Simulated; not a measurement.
What does this script print? It uses an electronic-structure code through its Python package.

Script `tao3.py`:
```python
import warnings

import dft as az
import pandas as pd

warnings.simplefilter("ignore", az.DeckWarning)

system = (
    az.Lattice.cubic(3.960344)
    .space_group(221)
    .atom("Ta", [0.5, 0.5, 0.5])
    .atom("O", [0.0, 0.5, 0.5])
)

job = (
    system.calculation()
    .kpoints(6, 6, 6)
    .occupations("Fermi-Dirac", width=0.02)
    .basis(300, xc_grid=1)
    .scf(tolerance=1e-06)
    .stress()
)

rows = []
for value in ["blyp", "rpbe", "r2scan", "lda", "pbe"]:
    rep = job.functional(value).run().report
    rows.append((value, rep["free_energy_ev"] / len(rep["lattice"]["sites"]), rep["n_iterations"], sum(rep["stress_gpa"][i][i] for i in range(3)) / 3, rep["n_kpoints"]))

table = pd.DataFrame(rows, columns=["functional", "F/atom (eV)", "iterations", "P (GPa)", "k-points"])
print(table.round(5).to_string(index=False))
```

```console
$ python tao3.py
functional  F/atom (eV)  iterations   P (GPa)  k-points
      blyp  -2916.26854           6   1.63906        20
      rpbe  -2913.21364           6   1.16983        20
    r2scan  -2912.63063           6  -6.26087        20
       lda  -2837.01645           6 -10.13613        20
       pbe  -2908.70045           6  -1.90278        20
```

What to keep in mind:
- The cutoff lies under the one recommended for these potentials.
- The cell holds an odd number of electrons and is run without spin, so a magnetic state may lie lower.
- Under the recommended cutoff a pressure can be off by several GPa, even in sign.
- BLYP can be off by several per cent in the lattices of metals, and by several GPa in the pressure at a fixed cell.
- The mesh is modest for a metal, so energies can be off by several to tens of meV an atom and pressures by half a GPa or more; differences at equal mesh fare better.
- The program warned that this SCF threshold is loose for forces or stresses.
- xc_grid=1 is under the default for a meta-GGA and makes forces and stresses depend on the grid.
- Pressure is positive in compression.
- Spin-orbit coupling, which matters for elements this heavy, is left out.
- This cell is a computed structure, which may not be the phase found in nature.
- Total energies of different functionals can't be compared; pressures, moments and gaps at this one structure can.
- The script silences the warnings on its input, which a real study should read.

(Lines on the test bed's own set-up are left out of the output.)

Time and hardware: 6 timed runs behind this (inputs of 4 atoms) took 0.87 to 8.3 s of wall time each (median 1.2 s), on one thread (processor not recorded). The program was a development build.
